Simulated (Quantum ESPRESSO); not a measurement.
# HfTaNO3 (Pmm2) in Quantum ESPRESSO: band structure with LDA

Aim: the band structure of HfTaNO3 with LDA.

All numbers are computed with Quantum ESPRESSO 7.5; they aren't measurements. Logs are shortened: lines on timing, memory, paths and dates and some standing lists are left out, and cuts for length are marked.

### Step 1. The structure

The structure is orthorhombic, space group Pmm2 (No. 25). The conventional cell has a = 3.523 Å, b = 3.590 Å, c = 5.294 Å, α = 90.00°, β = 90.00°, γ = 90.00°. Around Ta (site symmetry mm2) lie 2 N at 2.00 Å and 2 O at 2.02 Å. Hf (site symmetry mm2) has 4 O at 2.03 to 2.06 Å as nearest neighbours. O (site symmetry mm2) has 2 Hf at 2.03 Å as nearest neighbours. Around O (site symmetry mm2) lie 2 Hf at 2.06 Å. Around O (site symmetry mm2) lie 2 Ta at 2.02 Å. N (site symmetry mm2) has 2 Ta at 2.00 Å as nearest neighbours.

The cell comes from a database or a generator and needn't be the stable form of this composition.

### Step 2. Band structure, LDA

The input, pw.in:

```
&CONTROL
  calculation = 'scf'
  prefix = 'pwscf'
  outdir = './tmp'
  pseudo_dir = './pseudo'
  tprnfor = .true.
  tstress = .true.
  disk_io = 'low'
/
&SYSTEM
  ibrav = 0
  celldm(1) = 8
  nat = 6
  ntyp = 4
  ecutwfc = 56
  ecutrho = 448
  nbnd = 33
  occupations = 'smearing'
  smearing = 'fd'
  degauss = 0.00367493
/
&ELECTRONS
  conv_thr = 1.2d-09
  electron_maxstep = 120
  mixing_beta = 0.5
/
ATOMIC_SPECIES
Ta   180.9479 ta_lda_v1.uspp.F.UPF
Hf   178.4900 hf_lda_v1.uspp.F.UPF
O     15.9990 o_lda_v1.2.uspp.F.UPF
N     14.0070 n_lda_v1.2.uspp.F.UPF
CELL_PARAMETERS alat
  0.8322956203054   0.0000000000000   0.0000000000000
  0.0000000000000   0.8479175137462   0.0000000000000
  0.0000000000000   0.0000000000000   1.2505855531283
ATOMIC_POSITIONS crystal
Ta     0.5000000000    0.5000000000    0.7606720000
Hf     0.0000000000    0.0000000000    0.2380670000
O      0.0000000000    0.5000000000    0.0592110000
O      0.5000000000    0.0000000000    0.4383620000
O      0.0000000000    0.5000000000    0.5746100000
N      0.5000000000    0.0000000000    0.9290780000
K_POINTS automatic
8 8 5 0 0 0
```

The input, bands.in:

```
&CONTROL
  calculation = 'bands'
  prefix = 'pwscf'
  outdir = './tmp'
  pseudo_dir = './pseudo'
  disk_io = 'low'
  verbosity = 'high'
/
&SYSTEM
  ibrav = 0
  celldm(1) = 8
  nat = 6
  ntyp = 4
  ecutwfc = 56
  ecutrho = 448
  nbnd = 33
  occupations = 'smearing'
  smearing = 'fd'
  degauss = 0.00367493
/
&ELECTRONS
  conv_thr = 1d-08
  electron_maxstep = 120
  mixing_beta = 0.5
  diago_full_acc = .true.
  startingwfc = 'random'
/
ATOMIC_SPECIES
Ta   180.9479 ta_lda_v1.uspp.F.UPF
Hf   178.4900 hf_lda_v1.uspp.F.UPF
O     15.9990 o_lda_v1.2.uspp.F.UPF
N     14.0070 n_lda_v1.2.uspp.F.UPF
CELL_PARAMETERS alat
  0.8322956203054   0.0000000000000   0.0000000000000
  0.0000000000000   0.8479175137462   0.0000000000000
  0.0000000000000   0.0000000000000   1.2505855531283
ATOMIC_POSITIONS crystal
Ta     0.5000000000    0.5000000000    0.7606720000
Hf     0.0000000000    0.0000000000    0.2380670000
O      0.0000000000    0.5000000000    0.0592110000
O      0.5000000000    0.0000000000    0.4383620000
O      0.0000000000    0.5000000000    0.5746100000
N      0.5000000000    0.0000000000    0.9290780000
K_POINTS crystal
60
 0.0000000000  0.0000000000  0.0000000000 1
 0.1000000000  0.0000000000  0.0000000000 1
 0.2000000000  0.0000000000  0.0000000000 1
 0.3000000000  0.0000000000  0.0000000000 1
 0.4000000000  0.0000000000  0.0000000000 1
 0.5000000000  0.0000000000  0.0000000000 1
 0.5000000000  0.1000000000  0.0000000000 1
 0.5000000000  0.2000000000  0.0000000000 1
 0.5000000000  0.3000000000  0.0000000000 1
 0.5000000000  0.4000000000  0.0000000000 1
 0.5000000000  0.5000000000  0.0000000000 1
 0.4000000000  0.5000000000  0.0000000000 1
 0.3000000000  0.5000000000  0.0000000000 1
 0.2000000000  0.5000000000  0.0000000000 1
 0.1000000000  0.5000000000  0.0000000000 1
 0.0000000000  0.5000000000  0.0000000000 1
 0.0000000000  0.4000000000  0.0000000000 1
 0.0000000000  0.3000000000  0.0000000000 1
 0.0000000000  0.2000000000  0.0000000000 1
 0.0000000000  0.1000000000  0.0000000000 1
 0.0000000000  0.0000000000  0.0000000000 1
 0.0000000000  0.0000000000  0.1666666667 1
 0.0000000000  0.0000000000  0.3333333333 1
 0.0000000000  0.0000000000  0.5000000000 1
 0.1000000000  0.0000000000  0.5000000000 1
 0.2000000000  0.0000000000  0.5000000000 1
 0.3000000000  0.0000000000  0.5000000000 1
 0.4000000000  0.0000000000  0.5000000000 1
 0.5000000000  0.0000000000  0.5000000000 1
 0.5000000000  0.1000000000  0.5000000000 1
 0.5000000000  0.2000000000  0.5000000000 1
 0.5000000000  0.3000000000  0.5000000000 1
 0.5000000000  0.4000000000  0.5000000000 1
 0.5000000000  0.5000000000  0.5000000000 1
 0.4166666667  0.5000000000  0.5000000000 1
 0.3333333333  0.5000000000  0.5000000000 1
 0.2500000000  0.5000000000  0.5000000000 1
 0.1666666667  0.5000000000  0.5000000000 1
 0.0833333333  0.5000000000  0.5000000000 1
 0.0000000000  0.5000000000  0.5000000000 1
 0.0000000000  0.4166666667  0.5000000000 1
 0.0000000000  0.3333333333  0.5000000000 1
 0.0000000000  0.2500000000  0.5000000000 1
 0.0000000000  0.1666666667  0.5000000000 1
 0.0000000000  0.0833333333  0.5000000000 1
 0.0000000000  0.0000000000  0.5000000000 1
 0.0000000000  0.5000000000  0.0000000000 1
 0.0000000000  0.5000000000  0.1250000000 1
 0.0000000000  0.5000000000  0.2500000000 1
 0.0000000000  0.5000000000  0.3750000000 1
 0.0000000000  0.5000000000  0.5000000000 1
 0.5000000000  0.0000000000  0.5000000000 1
 0.5000000000  0.0000000000  0.3750000000 1
 0.5000000000  0.0000000000  0.2500000000 1
 0.5000000000  0.0000000000  0.1250000000 1
 0.5000000000  0.0000000000  0.0000000000 1
 0.5000000000  0.5000000000  0.0000000000 1
 0.5000000000  0.5000000000  0.1666666667 1
 0.5000000000  0.5000000000  0.3333333333 1
 0.5000000000  0.5000000000  0.5000000000 1
```

Potentials or basis: GBRV 1.5 LDA.

The run is started by

```bash
OMP_NUM_THREADS=1 mpirun -n 2 pw.x -nk 2 -in pw.in > pw.out
OMP_NUM_THREADS=1 mpirun -n 2 pw.x -nk 2 -in bands.in > bands.out
```

pw.out:

```text
This program is part of the open-source Quantum ESPRESSO suite
     for quantum simulation of materials; please cite
         "P. Giannozzi et al., J. Phys.:Condens. Matter 21 395502 (2009);
         "P. Giannozzi et al., J. Phys.:Condens. Matter 29 465901 (2017);
         "P. Giannozzi et al., J. Chem. Phys. 152 154105 (2020);
     in publications or presentations arising from this work. More details at

     Message from routine setup:
     using ibrav=0 with symmetry is DISCOURAGED, use correct ibrav instead

     K-points division:     npool     =       2
     Subspace diagonalization in iterative solution of the eigenvalue problem:
     a serial algorithm will be used

     G-vector sticks info
     --------------------
     sticks:   dense  smooth     PW     G-vecs:    dense   smooth      PW
     Sum        1609     803    241                72375    25565    4187

     Using Slab Decomposition

     bravais-lattice index     =            0
     lattice parameter (alat)  =       8.0000  a.u.
     unit-cell volume          =     451.8711 (a.u.)^3
     number of atoms/cell      =            6
     number of atomic types    =            4
     number of electrons       =        48.00
     number of Kohn-Sham states=           33
     kinetic-energy cutoff     =      56.0000  Ry
     charge density cutoff     =     448.0000  Ry
     scf convergence threshold =      1.2E-09
     mixing beta               =       0.5000
     number of iterations used =            8  plain     mixing
     Exchange-correlation= SLA  PZ   NOGX NOGC
                           (   1   1   0   0   0   0   0)

     celldm(1)=   8.000000  celldm(2)=   0.000000  celldm(3)=   0.000000
     celldm(4)=   0.000000  celldm(5)=   0.000000  celldm(6)=   0.000000

     crystal axes: (cart. coord. in units of alat)
               a(1) = (   0.832296   0.000000   0.000000 )
               a(2) = (   0.000000   0.847918   0.000000 )
               a(3) = (   0.000000   0.000000   1.250586 )

     reciprocal axes: (cart. coord. in units 2 pi/alat)
               b(1) = (  1.201496  0.000000  0.000000 )
               b(2) = (  0.000000  1.179360  0.000000 )
               b(3) = (  0.000000  0.000000  0.799625 )

     PseudoPot. # 1 for Ta read from file:
     ta_lda_v1.uspp.F.UPF
     Pseudo is Ultrasoft + core correction, Zval = 13.0
     Generated by new atomic code, or converted to UPF format
     Using radial grid of  921 points,  7 beta functions with:
                l(1) =   0
                l(2) =   0
                l(3) =   1
                l(4) =   1
                l(5) =   2
                l(6) =   2
                l(7) =   3
     Q(r) pseudized with  6 coefficients,  rinner =    1.300   1.300   1.300
                                                       1.300   1.300   1.300
                                                       1.300

[... 31 lines left out ...]
     n_lda_v1.2.uspp.F.UPF
     Pseudo is Ultrasoft + core correction, Zval =  5.0
     Generated by new atomic code, or converted to UPF format
     Using radial grid of  729 points,  4 beta functions with:
                l(1) =   0
                l(2) =   0
                l(3) =   1
                l(4) =   1
     Q(r) pseudized with  8 coefficients,  rinner =    0.900   0.900   0.900

     atomic species   valence    mass     pseudopotential
     Ta               13.00   180.94790     Ta( 1.00)
     Hf               12.00   178.49000     Hf( 1.00)
     O                 6.00    15.99900     O ( 1.00)
     N                 5.00    14.00700     N ( 1.00)

      4 Sym. Ops. (no inversion) found

   Cartesian axes

     site n.     atom                  positions (alat units)
         1        Ta     tau(   1) = (   0.4161478   0.4239588   0.9512854  )
         2        Hf     tau(   2) = (   0.0000000   0.0000000   0.2977232  )
         3        O      tau(   3) = (   0.0000000   0.4239588   0.0740484  )
         4        O      tau(   4) = (   0.4161478   0.0000000   0.5482092  )
         5        O      tau(   5) = (   0.0000000   0.4239588   0.7185990  )
         6        N      tau(   6) = (   0.4161478   0.0000000   1.1618915  )

     number of k points=    75  Fermi-Dirac smearing, width (Ry)=  0.0037
                       cart. coord. in units 2pi/alat
        k(    1) = (   0.0000000   0.0000000   0.0000000), wk =   0.0062500
        k(    2) = (   0.0000000   0.0000000   0.1599251), wk =   0.0125000
        k(    3) = (   0.0000000   0.0000000   0.3198502), wk =   0.0125000
        k(    4) = (   0.0000000   0.1474200   0.0000000), wk =   0.0125000
        k(    5) = (   0.0000000   0.1474200   0.1599251), wk =   0.0250000
        k(    6) = (   0.0000000   0.1474200   0.3198502), wk =   0.0250000
[... 67 lines left out ...]
        k(   74) = (  -0.6007481  -0.5896800   0.1599251), wk =   0.0125000
        k(   75) = (  -0.6007481  -0.5896800   0.3198502), wk =   0.0125000

     Dense  grid:    72375 G-vectors     FFT dimensions: (  45,  45,  72)

     Smooth grid:    25565 G-vectors     FFT dimensions: (  32,  36,  48)

     Check: negative core charge=   -0.000001

     Initial potential from superposition of free atoms

     starting charge      45.9991, renormalised to      48.0000

     negative rho (up, down):  2.082E-01 0.000E+00
     Starting wfcs are   42 randomized atomic wfcs

     Self-consistent Calculation

     iteration #  1     ecut=    56.00 Ry     beta= 0.50
     Davidson diagonalization with overlap
     ethr =  1.00E-02,  avg # of iterations =  2.0

     negative rho (up, down):  2.069E-01 0.000E+00
[... 103 lines left out ...]
     iteration # 13     ecut=    56.00 Ry     beta= 0.50
     Davidson diagonalization with overlap
     ethr =  3.75E-12,  avg # of iterations =  2.1

     negative rho (up, down):  2.120E-01 0.000E+00

     End of self-consistent calculation

          k = 0.0000 0.0000 0.0000 (  3185 PWs)   bands (ev):

   -56.0293 -48.8400 -22.5976 -22.5048 -22.2615 -17.6728 -17.5832 -17.4448
    -6.5064  -4.9121  -4.5510  -0.2086   5.7986   6.3611   6.7424   6.7741
     8.5002   8.6842   9.3382   9.7439  10.4505  11.0434  11.5846  12.3901
    14.3790  15.1475  16.7310  17.0773  17.4068  18.9066  18.9932  19.4217
    21.2300
[... 587 lines left out ...]
   -56.0230 -48.8284 -22.6914 -22.5519 -22.3844 -17.8776 -17.7420 -17.5706
    -5.1049  -4.8004  -4.3824   0.3886   6.0360   6.2687   6.8807   7.1965
     8.4592   9.1143   9.1173   9.3554   9.7342  11.0790  11.1872  11.5872
    15.0592  16.4995  16.6339  16.9128  17.3876  17.4777  17.8044  19.1704
    19.7178

     the Fermi energy is    13.4760 ev

!    total energy              =    -418.26030992 Ry
     estimated scf accuracy    <          4.6E-11 Ry
     smearing contrib. (-TS)   =      -0.00000000 Ry
     internal energy E=F+TS    =    -418.26030992 Ry

     The total energy is F=E-TS. E is the sum of the following terms:
     one-electron contribution =     -58.54562224 Ry
     hartree contribution      =      56.42435098 Ry
     xc contribution           =    -144.31587948 Ry
     ewald contribution        =    -271.82315918 Ry

     convergence has been achieved in  13 iterations

     negative rho (up, down):  2.120E-01 0.000E+00

     Forces acting on atoms (cartesian axes, Ry/au):

     atom    1 type  1   force =     0.00000000    0.00000000    0.00167895
     atom    2 type  2   force =     0.00000000    0.00000000   -0.00171312
     atom    3 type  3   force =     0.00000000    0.00000000   -0.00104541
     atom    4 type  3   force =     0.00000000    0.00000000   -0.00318816
     atom    5 type  3   force =     0.00000000    0.00000000    0.01000271
     atom    6 type  4   force =     0.00000000    0.00000000   -0.00573496

     Total force =     0.012246     Total SCF correction =     0.000008

     Computing stress (Cartesian axis) and pressure

     negative rho (up, down):  2.120E-01 0.000E+00
          total   stress  (Ry/bohr**3)                   (kbar)     P=     -136.63
  -0.00096076   0.00000000   0.00000000         -141.33        0.00        0.00
   0.00000000  -0.00092692   0.00000000            0.00     -136.36        0.00
   0.00000000   0.00000000  -0.00089863            0.00        0.00     -132.19

=------------------------------------------------------------------------------=
   JOB DONE.
=------------------------------------------------------------------------------=
```

It took 90 s on 2 MPI ranks of Intel Xeon 6975P-C (Granite Rapids), shared host; peak memory 0.78 GiB.

What came out:

```
Free energy             : -5690.7214 eV
Pressure                : -13.7 GPa
Largest force           : 0.257 eV/Å
Band gap on the k mesh  : 1.81 eV, indirect (least direct gap 1.94 eV)
Band gap along the path : 1.81 eV, indirect (least direct gap 1.94 eV)
```

Forces on the atoms (eV/Å):
```
Ta   0.000  0.000  0.043
Hf   0.000  0.000 -0.044
O    0.000  0.000 -0.027
O    0.000  0.000 -0.082
O    0.000  0.000  0.257
N    0.000  0.000 -0.147
```

Levels at the corners of the path, in eV from the valence-band top:
| point | band 20 | band 21 | band 22 | band 23 | band 24 | band 25 | band 26 | band 27 | band 28 | band 29 |
| --- | --- | --- | --- | --- | --- | --- | --- | --- | --- | --- |
| Γ | -2.82 | -2.12 | -1.52 | -0.98 | -0.18 | 1.81 | 2.58 | 4.16 | 4.51 | 4.84 |
| X | -3.08 | -2.87 | -2.43 | -1.13 | -0.87 | 2.06 | 3.09 | 3.65 | 4.68 | 4.92 |
| S | -2.66 | -2.37 | -1.94 | -1.56 | -0.83 | 2.47 | 3.87 | 3.90 | 4.11 | 4.50 |
| Y | -2.82 | -2.60 | -2.45 | -1.87 | 0.00 | 1.94 | 3.43 | 4.00 | 4.36 | 4.58 |
| Γ | -2.82 | -2.12 | -1.52 | -0.98 | -0.18 | 1.81 | 2.58 | 4.16 | 4.51 | 4.84 |
| Z | -3.29 | -2.49 | -1.71 | -1.31 | -0.01 | 1.92 | 2.97 | 3.95 | 4.35 | 6.46 |
| U | -3.20 | -3.01 | -2.18 | -1.56 | -1.32 | 2.08 | 2.70 | 3.68 | 3.76 | 4.62 |
| R | -3.23 | -2.85 | -1.46 | -1.45 | -0.94 | 2.49 | 3.94 | 4.06 | 4.41 | 4.86 |
| T | -2.96 | -2.93 | -2.34 | -1.84 | -1.13 | 1.84 | 3.30 | 3.41 | 3.94 | 4.91 |
| Z | -3.29 | -2.49 | -1.71 | -1.31 | -0.01 | 1.92 | 2.97 | 3.95 | 4.35 | 6.46 |
| Y | -2.82 | -2.60 | -2.45 | -1.87 | 0.00 | 1.94 | 3.43 | 4.00 | 4.36 | 4.58 |
| T | -2.96 | -2.93 | -2.34 | -1.84 | -1.13 | 1.84 | 3.30 | 3.41 | 3.94 | 4.91 |
| U | -3.20 | -3.01 | -2.18 | -1.56 | -1.32 | 2.08 | 2.70 | 3.68 | 3.76 | 4.62 |
| X | -3.08 | -2.87 | -2.43 | -1.13 | -0.87 | 2.06 | 3.09 | 3.65 | 4.68 | 4.92 |
| S | -2.66 | -2.37 | -1.94 | -1.56 | -0.83 | 2.47 | 3.87 | 3.90 | 4.11 | 4.50 |
| R | -3.23 | -2.85 | -1.46 | -1.45 | -0.94 | 2.49 | 3.94 | 4.06 | 4.41 | 4.86 |

Caveat: spin-orbit coupling is left out, which moves the levels of the heavy elements.
